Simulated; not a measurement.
**BGe2H (singlet): PBE, r2SCAN, PBE0, B3LYP, wB97M-V, B2PLYP, RPA-PBE over vertical spin and charge gaps, cc-pVTZ**

Aim: run BGe2H (singlet) with these functionals over vertical spin and charge gaps, and hold them against the top wave-function level at the same points.

Program: an electronic-structure code, Gaussian basis. Level of theory: cc-pVTZ, all electrons in the functionals, frozen cores in the correlation of double hybrids and RPA. These are calculated values, not measurements.

Plan: PBE, r2SCAN, PBE0, B3LYP, wB97M-V, B2PLYP, RPA-PBE, at charge 0, singlet; charge 1, doublet.

3 further runs of the same task are left out: 3 set aside as unsound or not needed.

### Step 1. What is computed

The geometry is a PBE0/def2-TZVP stationary point (not a proven minimum). No spin-orbit coupling is included. The filled d shell of Ge may be among the frozen orbitals whatever the setting's name suggests; the logs give the count.

4 atoms, charge 0, spin multiplicity 1.

Atoms are counted from 1 here; the program's logs count them from 0.

Bond lengths: Ge1–B2 1.931 Å, B2–Ge3 1.931 Å, B2–H4 1.201 Å. Angles: Ge1–B2–Ge3 109.9°, Ge1–B2–H4 125.0°, Ge3–B2–H4 125.0°.

No dispersion term is added; wB97M-V holds VV10 nonlocal correlation. B3LYP takes the VWN-RPA correlation.

The geometry shown and the zero of energy belong to the point charge 0, singlet. The yardstick, UCCSD(T), and other wave-function levels (R restricted, U unrestricted, valence and pair active spaces) come from earlier runs.

### Step 2. PBE, charge 0, singlet

Input file in.yaml:

```yaml
crystal:
  periodic: [false, false, false]
  atoms:
    - {symbol: Ge, position_ang: [0.000000, -0.091093, 1.580819]}
    - {symbol: B, position_ang: [0.000000, 1.017297, 0.000000]}
    - {symbol: Ge, position_ang: [0.000000, -0.091093, -1.580819]}
    - {symbol: H, position_ang: [0.000000, 2.218380, 0.000000]}
basis:
  gaussian: {orbitals: cc-pVTZ}
magnetization: {spin_polarized: true, initial_magnetization: 0}
hamiltonian: {xc: {name: PBE}}
output: {orbitals: {seedname: orbitals}}
```

The run is started by

```console
> dft run in.yaml --threads 1 --pin off --events-out ev --progress --plain --max-ram 4096MiB --backend cpu
```

Standard output:

```text
Functional definition: PBE
  name "PBE"
  cite "Perdew, Burke & Ernzerhof, Phys. Rev. Lett. 77, 3865 (1996) doi:10.1103/PhysRevLett.77.3865"
  parent pbe
  parameter kappa = 0.804
  parameter beta = 0.06672455060314922
  exchange = pbe_x(kappa = kappa, mu = beta*pi^2/3)
  correlation = pbe_c(beta = beta)
986 factors; their error is unknown
mean field evaluation 1: about -113696.5105 eV, gradient 4.9e1 eV
mean field evaluation 2: about -113625.5434 eV, gradient 7.7e1 eV
mean field evaluation 4: about -113709.5243 eV, gradient 1.2e1 eV
mean field evaluation 8: about -113710.7490 eV, gradient 6.9e-2 eV
mean field evaluation 16: about -113710.7381 eV, gradient 7.4e-5 eV
mean field evaluation 32: about -113709.6388 eV, gradient 5.0e0 eV
mean field evaluation 64: about -113709.6608 eV, gradient 4.5e-1 eV
mean field evaluation 96: about -113710.4197 eV, gradient 2.8e0 eV
mean field -113710.73808533 eV, -4178.7925487292 hartree, gradient 6.9e-6 eV, S^2 0.000000; 14 other end points of the search recorded, 0 dependent functions left out
reference -113710.73811730 eV, -4178.7925499041 hartree; 35, 35 occupied and 95, 95 virtual orbitals, 986 factors
Total energy: -113710.73811730 eV, -4178.7925499041 hartree
```

Run time: 30 s. Hardware: 1 thread of AMD EPYC 7R13, shared host; peak memory 0.36 GiB.

From the report: ⟨S²⟩ of the determinant 0.000 (pure singlet: 0.00).

### Step 3. PBE, charge 1, doublet

Edit in.yaml of step 2 so:

```diff
@@ -9,3 +9,4 @@
   gaussian: {orbitals: cc-pVTZ}
-magnetization: {spin_polarized: true, initial_magnetization: 0}
+total_charge: 1
+magnetization: {spin_polarized: true, initial_magnetization: 1}
 hamiltonian: {xc: {name: PBE}}
```

The run is started by

```console
> dft run in.yaml --threads 2 --pin off --events-out ev --progress --plain --max-ram 24576MiB --backend cuda --devices 0, --max-vram 18GiB
```

Standard output:

```text
Functional definition: PBE
  name "PBE"
  cite "Perdew, Burke & Ernzerhof, Phys. Rev. Lett. 77, 3865 (1996) doi:10.1103/PhysRevLett.77.3865"
  parent pbe
  parameter kappa = 0.804
  parameter beta = 0.06672455060314922
  exchange = pbe_x(kappa = kappa, mu = beta*pi^2/3)
  correlation = pbe_c(beta = beta)
986 factors; their error is unknown
mean field evaluation 1: about -113680.2904 eV, gradient 6.1e1 eV
mean field evaluation 2: about -113581.6789 eV, gradient 8.0e1 eV
mean field evaluation 4: about -113698.7818 eV, gradient 2.5e1 eV
mean field evaluation 8: about -113702.8442 eV, gradient 5.6e-1 eV
mean field evaluation 16: about -113702.8360 eV, gradient 1.5e-4 eV
mean field evaluation 32: about -113701.0162 eV, gradient 5.0e0 eV
mean field evaluation 64: about -113702.7641 eV, gradient 9.2e-1 eV
mean field evaluation 96: about -113701.0162 eV, gradient 5.0e0 eV
mean field -113702.83604168 eV, -4178.5021539815 hartree, gradient 4.4e-6 eV, S^2 0.764229; 15 other end points of the search recorded, 0 dependent functions left out
reference -113702.83607736 eV, -4178.5021552924 hartree; 35, 34 occupied and 95, 96 virtual orbitals, 986 factors
Total energy: -113702.83607736 eV, -4178.5021552924 hartree
```

Wall time 39 s (1 × H100 (card shared with other runs) with 2 threads of AMD EPYC 7R13, shared host); peak host memory 0.8 GiB.

From the report: ⟨S²⟩ of the determinant 0.764 (pure doublet: 0.75).

From charge 0, singlet: +182.2 kcal/mol.

### Step 4. r2SCAN, charge 0, singlet

Edit in.yaml of step 3 so:

```diff
@@ -9,5 +9,3 @@
   gaussian: {orbitals: cc-pVTZ}
-total_charge: 1
-magnetization: {spin_polarized: true, initial_magnetization: 1}
-hamiltonian: {xc: {name: PBE}}
-output: {orbitals: {seedname: orbitals}}
+magnetization: {spin_polarized: true, initial_magnetization: 0}
+hamiltonian: {xc: {name: r2SCAN}}
```

The run is started by

```console
> dft run in.yaml --threads 1 --pin off --events-out ev --progress --plain --max-ram 4096MiB --backend cpu
```

Standard output:

```text
Functional definition: r2SCAN
  name "r2SCAN"
  cite "Furness, Kaplan, Ning, Perdew & Sun, J. Phys. Chem. Lett. 11, 8208 (2020) doi:10.1021/acs.jpclett.0c02405"
  cite "Furness, Kaplan, Ning, Perdew & Sun, J. Phys. Chem. Lett. 11, 9248 (2020) doi:10.1021/acs.jpclett.0c03077"
  parent r2scan
  parameter k0 = 0.174
  parameter k1 = 0.065
  parameter a1 = 4.9479
  exchange = r2scan_x(k0 = k0, k1 = k1, a1 = a1)
  correlation = r2scan_c
986 factors; their error is unknown
mean field evaluation 1: about -113716.7982 eV, gradient 4.2e1 eV
mean field evaluation 2: about -113664.0518 eV, gradient 7.2e1 eV
mean field evaluation 4: about -113727.0751 eV, gradient 8.1e0 eV
mean field evaluation 8: about -113727.6172 eV, gradient 1.1e-1 eV
mean field evaluation 16: about -113727.6066 eV, gradient 2.9e-4 eV
mean field evaluation 32: about -113716.7982 eV, gradient 4.2e1 eV
mean field evaluation 64: about -113726.9183 eV, gradient 6.4e-1 eV
mean field evaluation 96: about -113727.0154 eV, gradient 3.3e0 eV
mean field -113727.61573842 eV, -4179.4127910404 hartree, gradient 1.6e-5 eV, S^2 0.227451; 16 other end points of the search recorded, 0 dependent functions left out
reference -113727.61575153 eV, -4179.4127915220 hartree; 35, 35 occupied and 95, 95 virtual orbitals, 986 factors
Total energy: -113727.61575153 eV, -4179.4127915220 hartree
```

Run time: 89 s. Hardware: 1 thread of AMD EPYC 7R13, shared host; peak memory 0.42 GiB.

From the report: ⟨S²⟩ of the determinant 0.227 (pure singlet: 0.00).

### Step 5. r2SCAN, charge 1, doublet

Edit in.yaml of step 4 so:

```diff
@@ -9,3 +9,4 @@
   gaussian: {orbitals: cc-pVTZ}
-magnetization: {spin_polarized: true, initial_magnetization: 0}
+total_charge: 1
+magnetization: {spin_polarized: true, initial_magnetization: 1}
 hamiltonian: {xc: {name: r2SCAN}}
```

The run is started by

```console
> dft run in.yaml --threads 2 --pin off --events-out ev --progress --plain --max-ram 24576MiB --backend cuda --devices 0, --max-vram 18GiB
```

Standard output:

```text
Functional definition: r2SCAN
  name "r2SCAN"
  cite "Furness, Kaplan, Ning, Perdew & Sun, J. Phys. Chem. Lett. 11, 8208 (2020) doi:10.1021/acs.jpclett.0c02405"
  cite "Furness, Kaplan, Ning, Perdew & Sun, J. Phys. Chem. Lett. 11, 9248 (2020) doi:10.1021/acs.jpclett.0c03077"
  parent r2scan
  parameter k0 = 0.174
  parameter k1 = 0.065
  parameter a1 = 4.9479
  exchange = r2scan_x(k0 = k0, k1 = k1, a1 = a1)
  correlation = r2scan_c
986 factors; their error is unknown
mean field evaluation 1: about -113701.7288 eV, gradient 5.3e1 eV
mean field evaluation 2: about -113639.2047 eV, gradient 7.7e1 eV
mean field evaluation 4: about -113719.0713 eV, gradient 9.1e0 eV
mean field evaluation 8: about -113719.6825 eV, gradient 2.0e-1 eV
mean field evaluation 16: about -113719.6729 eV, gradient 2.6e-3 eV
mean field evaluation 32: about -113718.2455 eV, gradient 6.0e0 eV
mean field evaluation 64: about -113719.5343 eV, gradient 4.4e-2 eV
mean field evaluation 96: about -113718.7079 eV, gradient 7.3e-1 eV
mean field evaluation 128: about -113719.6404 eV, gradient 2.6e-1 eV
mean field -113719.67293202 eV, -4179.1208982888 hartree, gradient 4.4e-6 eV, S^2 0.802813; 15 other end points of the search recorded, 0 dependent functions left out
reference -113719.67294657 eV, -4179.1208988237 hartree; 35, 34 occupied and 95, 96 virtual orbitals, 986 factors
Total energy: -113719.67294657 eV, -4179.1208988237 hartree
```

It took 21 s on 1 × H100 (card shared with other runs) with 2 threads of AMD EPYC 7R13, shared host; peak host memory 0.83 GiB.

From the report: ⟨S²⟩ of the determinant 0.803 (pure doublet: 0.75).

From charge 0, singlet: +183.2 kcal/mol.

### Step 6. PBE0, charge 0, singlet

Edit in.yaml of step 5 so:

```diff
@@ -9,4 +9,4 @@
   gaussian: {orbitals: cc-pVTZ}
-total_charge: 1
-magnetization: {spin_polarized: true, initial_magnetization: 1}
-hamiltonian: {xc: {name: r2SCAN}}
+magnetization: {spin_polarized: true, initial_magnetization: 0}
+hamiltonian: {xc: {name: PBE0}}
+output: {orbitals: {seedname: orbitals}}
```

The run is started by

```console
> dft run in.yaml --threads 1 --pin off --events-out ev --progress --plain --max-ram 4096MiB --backend cpu
```

Standard output:

```text
Functional definition: PBE0
  name "PBE0"
  cite "Adamo & Barone, J. Chem. Phys. 110, 6158 (1999) doi:10.1063/1.478522"
  cite "Perdew, Burke & Ernzerhof, Phys. Rev. Lett. 77, 3865 (1996) doi:10.1103/PhysRevLett.77.3865"
  parent pbe
  parameter a = 0.25
  parameter kappa = 0.804
  parameter beta = 0.06672455060314922
  exchange = (1 - a)*pbe_x(kappa = kappa, mu = beta*pi^2/3) + a*exact_x
  correlation = pbe_c(beta = beta)
828 factors; integrals over basis functions are off by at most 1.3e-3 eV
mean field evaluation 1: about -113704.6766 eV, gradient 3.8e1 eV
mean field evaluation 2: about -113681.4044 eV, gradient 5.9e1 eV
mean field evaluation 4: about -113713.3029 eV, gradient 3.6e0 eV
mean field evaluation 8: about -113713.4218 eV, gradient 1.1e-1 eV
mean field evaluation 16: about -113713.4219 eV, gradient 4.3e-5 eV
mean field evaluation 32: about -113713.4000 eV, gradient 4.4e-1 eV
mean field -113713.42194574 eV, -4178.8911787803 hartree, gradient 3.1e-6 eV, S^2 0.000000; 3 other end points of the search recorded, 0 dependent functions left out
reference -113713.42196969 eV, -4178.8911796604 hartree; 35, 35 occupied and 95, 95 virtual orbitals, 828 factors
Total energy: -113713.42196969 eV, -4178.8911796604 hartree
```

Run time: 18 s. Hardware: 1 thread of AMD EPYC 7R13, shared host; peak memory 0.44 GiB.

From the report: ⟨S²⟩ of the determinant 0.000 (pure singlet: 0.00).

The fields below are evaluated on a grid from the run's orbitals.

Frontier orbitals at PBE0/cc-pVTZ (alpha spin), with the share of their density that lies nearest to each atom:

```
orbital  energy (eV)                            lies on
 HOMO-1        -6.14  B2 37 %; Ge1, Ge3 about 30 % each
   HOMO        -6.10  Ge1, Ge3 about 33 % each; B2 30 %
   LUMO        -3.47   Ge1, Ge3 about 43 % each; H4 8 %
```

ELF in a plane through or near 4 of the atoms.

Ten even steps from '0' (0.00) to '9' (1.00):
```
0000000000000000000000000000
0000000000000000000000000000
0000000000000000000000000000
0000000000135775310000000000
0000000001489999841000000000
0000000002689999862000000000
0000000013689999863100000000
0000000123579999753210000000
0000001235675335765321000000
0012332234783544875322332100
0256752122267337722212576520
1578852556426776236552588851
2689963556413553136642699862
1689986322111111112236999862
0479999875420000245789999841
0268999987410000147899998620
0014789886310000036789875100
0000145542100000012455410000
0000000000000000000000000000
0000000000000000000000000000
```
The map spans 8.4 Å across and 8.1 Å up, centred on the molecule. Atoms in the plane (x, y in Å): Ge1 (1.6, -0.9), B2 (0.0, 0.3), Ge3 (-1.6, -0.9), H4 (0.0, 1.5).

log10 of the density (e/Å³) in the same plane.

Values, 10 rows by 14 columns:
```
-4.0 -4.0 -4.0 -4.0 -4.0 -4.0 -4.0 -4.0 -4.0 -4.0 -4.0 -4.0 -4.0 -4.0
-4.0 -4.0 -4.0 -4.0 -3.6 -3.1 -2.8 -2.7 -2.9 -3.3 -3.8 -4.0 -4.0 -4.0
-4.0 -4.0 -3.9 -3.2 -2.6 -2.0 -1.4 -1.2 -1.7 -2.3 -2.9 -3.5 -4.0 -4.0
-4.0 -3.7 -3.2 -2.5 -1.9 -1.2 -0.4  0.0 -0.8 -1.6 -2.2 -2.8 -3.4 -4.0
-3.3 -2.7 -2.1 -1.5 -1.1 -0.6 -0.2  0.1 -0.4 -0.9 -1.3 -1.8 -2.4 -3.0
-2.7 -1.9 -1.2 -0.4  0.4  0.0 -0.1 -0.1 -0.1  0.3  0.0 -0.8 -1.6 -2.3
-2.5 -1.7 -0.9  0.1  1.7  0.8 -0.5 -0.6 -0.2  1.6  1.1 -0.4 -1.3 -2.1
-2.7 -2.0 -1.3 -0.8 -0.6 -0.9 -1.4 -1.6 -1.1 -0.7 -0.6 -1.0 -1.7 -2.4
-3.2 -2.6 -2.1 -1.6 -1.6 -1.8 -2.3 -2.5 -2.0 -1.6 -1.6 -1.8 -2.3 -2.8
-3.9 -3.4 -3.0 -2.8 -2.7 -2.9 -3.4 -3.6 -3.1 -2.8 -2.7 -2.8 -3.2 -3.6
```
The map spans 8.4 Å across and 8.1 Å up, centred on the molecule. Atoms in the plane (x, y in Å): Ge1 (1.6, -0.9), B2 (0.0, 0.3), Ge3 (-1.6, -0.9), H4 (0.0, 1.5).

On the surface of density 0.002 e/bohr³ the electrostatic potential runs from -0.60 V near B2 to 2.38 V near Ge1.

### Step 7. PBE0, charge 1, doublet

Edit in.yaml of step 6 so:

```diff
@@ -9,3 +9,4 @@
   gaussian: {orbitals: cc-pVTZ}
-magnetization: {spin_polarized: true, initial_magnetization: 0}
+total_charge: 1
+magnetization: {spin_polarized: true, initial_magnetization: 1}
 hamiltonian: {xc: {name: PBE0}}
```

The run is started by

```console
> dft run in.yaml --threads 2 --pin off --events-out ev --progress --plain --max-ram 24576MiB --backend cuda --devices 0, --max-vram 18GiB
```

Standard output:

```text
Functional definition: PBE0
  name "PBE0"
  cite "Adamo & Barone, J. Chem. Phys. 110, 6158 (1999) doi:10.1063/1.478522"
  cite "Perdew, Burke & Ernzerhof, Phys. Rev. Lett. 77, 3865 (1996) doi:10.1103/PhysRevLett.77.3865"
  parent pbe
  parameter a = 0.25
  parameter kappa = 0.804
  parameter beta = 0.06672455060314922
  exchange = (1 - a)*pbe_x(kappa = kappa, mu = beta*pi^2/3) + a*exact_x
  correlation = pbe_c(beta = beta)
828 factors; integrals over basis functions are off by at most 1.3e-3 eV
mean field evaluation 1: about -113690.4416 eV, gradient 4.9e1 eV
mean field evaluation 2: about -113650.5714 eV, gradient 7.1e1 eV
mean field evaluation 4: about -113705.2257 eV, gradient 5.5e0 eV
mean field evaluation 8: about -113705.4660 eV, gradient 5.3e-1 eV
mean field evaluation 16: about -113705.4696 eV, gradient 2.1e-3 eV
mean field evaluation 32: about -113705.4939 eV, gradient 7.5e-3 eV
mean field evaluation 64: about -113704.6310 eV, gradient 4.5e0 eV
mean field -113705.49387358 eV, -4178.5998275021 hartree, gradient 7.9e-6 eV, S^2 0.788287; 7 other end points of the search recorded, 0 dependent functions left out
reference -113705.49390044 eV, -4178.5998284891 hartree; 35, 34 occupied and 95, 96 virtual orbitals, 828 factors
Total energy: -113705.49390044 eV, -4178.5998284891 hartree
```

It took 30 s on 1 × H100 (card shared with other runs) with 2 threads of AMD EPYC 7R13, shared host; peak host memory 0.79 GiB.

From the report: ⟨S²⟩ of the determinant 0.788 (pure doublet: 0.75).

From charge 0, singlet: +182.8 kcal/mol.

### Step 8. B3LYP, charge 0, singlet

Edit in.yaml of step 7 so:

```diff
@@ -9,5 +9,3 @@
   gaussian: {orbitals: cc-pVTZ}
-total_charge: 1
-magnetization: {spin_polarized: true, initial_magnetization: 1}
-hamiltonian: {xc: {name: PBE0}}
-output: {orbitals: {seedname: orbitals}}
+magnetization: {spin_polarized: true, initial_magnetization: 0}
+hamiltonian: {xc: {name: B3LYP}}
```

The run is started by

```console
> dft run in.yaml --threads 1 --pin off --events-out ev --progress --plain --max-ram 4096MiB --backend cpu
```

Standard output:

```text
Functional definition: B3LYP
  name "B3LYP"
  cite "Stephens, Devlin, Chabalowski & Frisch, J. Phys. Chem. 98, 11623 (1994) doi:10.1021/j100096a001"
  cite "Becke, Phys. Rev. A 38, 3098 (1988) doi:10.1103/PhysRevA.38.3098"
  cite "Lee, Yang & Parr, Phys. Rev. B 37, 785 (1988) doi:10.1103/PhysRevB.37.785"
  cite "Vosko, Wilk & Nusair, Can. J. Phys. 58, 1200 (1980) doi:10.1139/p80-159"
  parameter a0 = 0.2
  parameter ax = 0.72
  parameter ac = 0.81
  exchange = (1 - a0 - ax)*slater_x + ax*b88_x + a0*exact_x
  correlation = (1 - ac)*vwn_rpa_c + ac*lyp_c
828 factors; integrals over basis functions are off by at most 1.3e-3 eV
mean field evaluation 1: about -113721.0026 eV, gradient 4.2e1 eV
mean field evaluation 2: about -113684.2176 eV, gradient 6.8e1 eV
mean field evaluation 4: about -113731.2423 eV, gradient 5.2e0 eV
mean field evaluation 8: about -113731.4656 eV, gradient 2.6e-1 eV
mean field evaluation 16: about -113731.4659 eV, gradient 1.6e-4 eV
mean field evaluation 32: about -113731.4492 eV, gradient 3.9e-1 eV
mean field -113731.46591915 eV, -4179.5542825722 hartree, gradient 2.5e-6 eV, S^2 0.000000; 3 other end points of the search recorded, 0 dependent functions left out
reference -113731.46612883 eV, -4179.5542902778 hartree; 35, 35 occupied and 95, 95 virtual orbitals, 828 factors
Total energy: -113731.46612883 eV, -4179.5542902778 hartree
```

Run time: 14 s. Hardware: 1 thread of AMD EPYC 7R13, shared host; peak memory 0.42 GiB.

From the report: ⟨S²⟩ of the determinant 0.000 (pure singlet: 0.00).

### Step 9. B3LYP, charge 1, doublet

Edit in.yaml of step 8 so:

```diff
@@ -9,3 +9,4 @@
   gaussian: {orbitals: cc-pVTZ}
-magnetization: {spin_polarized: true, initial_magnetization: 0}
+total_charge: 1
+magnetization: {spin_polarized: true, initial_magnetization: 1}
 hamiltonian: {xc: {name: B3LYP}}
```

The run is started by

```console
> dft run in.yaml --threads 2 --pin off --events-out ev --progress --plain --max-ram 24576MiB --backend cuda --devices 0, --max-vram 18GiB
```

Standard output:

```text
Functional definition: B3LYP
  name "B3LYP"
  cite "Stephens, Devlin, Chabalowski & Frisch, J. Phys. Chem. 98, 11623 (1994) doi:10.1021/j100096a001"
  cite "Becke, Phys. Rev. A 38, 3098 (1988) doi:10.1103/PhysRevA.38.3098"
  cite "Lee, Yang & Parr, Phys. Rev. B 37, 785 (1988) doi:10.1103/PhysRevB.37.785"
  cite "Vosko, Wilk & Nusair, Can. J. Phys. 58, 1200 (1980) doi:10.1139/p80-159"
  parameter a0 = 0.2
  parameter ax = 0.72
  parameter ac = 0.81
  exchange = (1 - a0 - ax)*slater_x + ax*b88_x + a0*exact_x
  correlation = (1 - ac)*vwn_rpa_c + ac*lyp_c
828 factors; integrals over basis functions are off by at most 1.3e-3 eV
mean field evaluation 1: about -113706.1907 eV, gradient 5.3e1 eV
mean field evaluation 2: about -113654.2016 eV, gradient 7.5e1 eV
mean field evaluation 4: about -113723.0982 eV, gradient 7.2e0 eV
mean field evaluation 8: about -113723.4720 eV, gradient 1.2e-1 eV
mean field evaluation 16: about -113723.4886 eV, gradient 1.2e-3 eV
mean field evaluation 32: about -113723.5064 eV, gradient 5.9e-3 eV
mean field evaluation 64: about -113723.4094 eV, gradient 2.0e0 eV
mean field -113723.50639715 eV, -4179.2617755341 hartree, gradient 6.6e-6 eV, S^2 0.773513; 10 other end points of the search recorded, 0 dependent functions left out
reference -113723.50661339 eV, -4179.2617834807 hartree; 35, 34 occupied and 95, 96 virtual orbitals, 828 factors
Total energy: -113723.50661339 eV, -4179.2617834807 hartree
```

Wall time 25 s (1 × H100 (card shared with other runs) with 2 threads of AMD EPYC 7R13, shared host); peak host memory 0.78 GiB.

From the report: ⟨S²⟩ of the determinant 0.774 (pure doublet: 0.75).

From charge 0, singlet: +183.6 kcal/mol.

### Step 10. wB97M-V, charge 0, singlet

Edit in.yaml of step 9 so:

```diff
@@ -9,4 +9,4 @@
   gaussian: {orbitals: cc-pVTZ}
-total_charge: 1
-magnetization: {spin_polarized: true, initial_magnetization: 1}
-hamiltonian: {xc: {name: B3LYP}}
+magnetization: {spin_polarized: true, initial_magnetization: 0}
+hamiltonian: {xc: {name: wB97M-V}}
+output: {orbitals: {seedname: orbitals}}
```

The run is started by

```console
> dft run in.yaml --threads 1 --pin off --events-out ev --progress --plain --max-ram 4096MiB --backend cpu
```

Standard output:

```text
Functional definition: wB97M-V
  name "wB97M-V"
  cite "Mardirossian & Head-Gordon, J. Chem. Phys. 144, 214110 (2016) doi:10.1063/1.4952647"
  cite "Becke, J. Chem. Phys. 107, 8554 (1997) doi:10.1063/1.475007"
  cite "Vydrov & Van Voorhis, J. Chem. Phys. 133, 244103 (2010) doi:10.1063/1.3521275"
  # Of w^i u^j: cxij and so on, Table III.
  parameter omega = 0.3/bohr
  parameter cx = 0.15
  parameter cx01 = 1.007
  parameter cx10 = 0.259
  parameter css00 = 0.443
  parameter css04 = -1.437
  parameter css10 = -4.535
  parameter css20 = -3.390
  parameter css43 = 4.278
  parameter cos00 = 1.000
  parameter cos10 = 1.358
  parameter cos20 = 2.924
  parameter cos21 = -8.812
  parameter cos60 = -1.390
  parameter cos61 = 9.142
  parameter b = 6.0
  parameter c = 0.01
  gx(w, u) = 1 - cx + cx01*u + cx10*w
  gss(w, u) = css00 + css04*u^4 + css10*w + css20*w^2 + css43*w^4*u^3
  gos(w, u) = cos00 + cos10*w + (cos20 + cos21*u)*w^2 + (cos60 + cos61*u)*w^6
  exchange = spin_sum(e_x_unif_sr(omega)*gx(b97_w, b97_u_x)) + cx*exact_x_sr(omega) + exact_x_lr(omega)
  correlation = spin_sum(e_c_pw_mod_same_spin*gss(b97_w, b97_u_same))
      + integral(e_c_pw_mod_opposite_spin*gos(b97_w_opposite, b97_u_opposite)) + vv10(b, c)
828 factors; integrals over basis functions are off by at most 1.3e-3 eV
201 factors; integrals over basis functions are off by at most 2.8e-5 eV
mean field evaluation 1: about -113717.7733 eV, gradient 2.8e1 eV
mean field evaluation 2: about -113718.1228 eV, gradient 2.4e1 eV
mean field evaluation 4: about -113722.0500 eV, gradient 5.4e-1 eV
mean field evaluation 8: about -113722.0681 eV, gradient 1.0e-1 eV
mean field evaluation 16: about -113722.0686 eV, gradient 3.0e-4 eV
mean field evaluation 32: about -113721.6130 eV, gradient 3.4e0 eV
mean field -113722.06863626 eV, -4179.2089387958 hartree, gradient 2.9e-6 eV, S^2 0.000000; 3 other end points of the search recorded, 0 dependent functions left out
reference -113722.06867362 eV, -4179.2089401689 hartree; 35, 35 occupied and 95, 95 virtual orbitals, 828 factors
Total energy: -113722.06867362 eV, -4179.2089401689 hartree
```

Run time: 51 s. Hardware: 1 thread of AMD EPYC 7R13, shared host; peak memory 0.62 GiB.

From the report: ⟨S²⟩ of the determinant 0.000 (pure singlet: 0.00).

[end of part 1 of 2]
